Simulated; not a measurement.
# Rb2NaBiBr6: scans of the energy surface

This session takes Rb2NaBiBr6 and sets out to relax the cell, compute the harmonic modes and push the atoms along a low mode and relax.

Method: DFT PBEsol, scalar-relativistic, plane waves, PAW.

1 further run of the same task is left out (it didn't finish).

**1. The system as given**

Symmetry: Fm-3m, No. 225, cubic system. Conventional cell: a = 11.557 Å, b = 11.557 Å, c = 11.557 Å, α = 90.00°, β = 90.00°, γ = 90.00°. Around Rb (site symmetry -43m) lie 12 Br at 4.09 Å. Around Na (site symmetry m-3m) lie 6 Br at 2.91 Å. Bi (site symmetry m-3m) has 6 Br at 2.86 Å as nearest neighbours. Br (site symmetry 4mm) is surrounded by 1 Bi at 2.86 Å and 1 Na at 2.91 Å and 4 Rb at 4.09 Å.

Structure file:

```xyz
10
Lattice="0.0000 5.7785 5.7785 5.7785 0.0000 5.7785 5.7785 5.7785 0.0000" Properties=species:S:1:pos:R:3 pbc="T T T"
Rb    8.6678    8.6678    8.6678
Rb    2.8893    2.8893    2.8893
Na    5.7785    5.7785    5.7785
Bi    0.0000    0.0000    0.0000
Br    2.8642    5.7785    5.7785
Br    5.7785    5.7785    2.8642
Br    8.6929    5.7785    5.7785
Br    5.7785    2.8642    5.7785
Br    5.7785    8.6929    5.7785
Br    5.7785    5.7785    8.6929
```

The structure comes from the Materials Project (structure only).

**2. A first look at the start**

input.yaml reads:

```yaml
crystal:
  lattice:
    - [0.0, 5.778543, 5.778543]
    - [5.778543, 0.0, 5.778543]
    - [5.778543, 5.778543, 0.0]
  atoms:
    - { symbol: Rb, position: [0.75, 0.75, 0.75] }
    - { symbol: Rb, position: [0.25, 0.25, 0.25] }
    - { symbol: Na, position: [0.5, 0.5, 0.5] }
    - { symbol: Bi, position: [0.0, 0.0, 0.0] }
    - { symbol: Br, position: [0.752171, 0.247829, 0.247829] }
    - { symbol: Br, position: [0.247829, 0.247829, 0.752171] }
    - { symbol: Br, position: [0.247829, 0.752171, 0.752171] }
    - { symbol: Br, position: [0.247829, 0.752171, 0.247829] }
    - { symbol: Br, position: [0.752171, 0.247829, 0.752171] }
    - { symbol: Br, position: [0.752171, 0.752171, 0.247829] }
basis:
  ecutwfc: 420
kpoints:
  mp_grid: { grid: [4, 4, 4] }
hamiltonian:
  xc: pbesol
scf:
  occupations: { method: gaussian, width: 0.1 }
output:
  forces: true
  stress: true
  eigenvalues: true
```

The run is started by

```bash
$ dft run input.yaml --threads 2 --pin off --max-ram 5120MiB --backend cpu --events-out ev --progress --plain --runs-dir out
```

Log (excerpt; [...] marks lines left out):

```text
Warning: RAYON_NUM_THREADS=2 ignored (pool sized by the plan → 2); use --threads N
[...]
Pseudopotentials: kind: paw
Pseudopotential: Rb, paw, valence charge 9, recommended cutoff 420 eV (normal), Rb.paw
Pseudopotential: Na, paw, valence charge 9, recommended cutoff 420 eV (normal), Na.paw
Pseudopotential: Bi, paw, valence charge 15, recommended cutoff 420 eV (normal), Bi.paw
Pseudopotential: Br, paw, valence charge 7, recommended cutoff 420 eV (normal), Br.paw
Functional definition: PBEsol
[...]
Crystal: 10 atoms, lattice volume = 385.909 Å³
Basis set: ecut = 420 eV, 7631 PW (Γ), exchange–correlation on 120×120×120 points (8 copies of the dense FFT grid, shifted against one another)
[...]
E sigma→0 (E₀):  -36583.607810 eV
Fermi energy:    2.944920 eV
[...]
--- Forces (eV/Å), atoms counted from 1 ---
  atom   1  Rb     0.00000000    -0.00000000    -0.00000000
  atom   2  Rb     0.00000000    -0.00000000     0.00000000
  atom   3  Na     0.00000000    -0.00000000    -0.00000000
  atom   4  Bi    -0.00000000     0.00000000     0.00000000
  atom   5  Br    -0.12792090    -0.00000000     0.00000000
  atom   6  Br     0.00000000    -0.00000000    -0.12792090
  atom   7  Br     0.12792090     0.00000000     0.00000000
  atom   8  Br     0.00000000    -0.12792090    -0.00000000
[...]
--- Stress (GPa, compression-positive) ---
       -1.062834      -0.000000       0.000000
        0.000000      -1.062834      -0.000000
       -0.000000       0.000000      -1.062834
  P = ⅓ Tr σ = -1.0628 GPa (-10.628 kbar)
--- Band table (eV; the first three rows and the last of 8) ---
[...]
```

Run time: 4.9 s. Hardware: 2 threads of Intel Xeon Platinum 8259CL at 2.50GHz (Skylake/Cascade Lake), shared host; peak memory 0.76 GiB.

The probe gives pressure -1.1 GPa, largest force 0.13 eV/Å, gap on this mesh 2.97 eV.

(Part 1 of 4 ends here.)
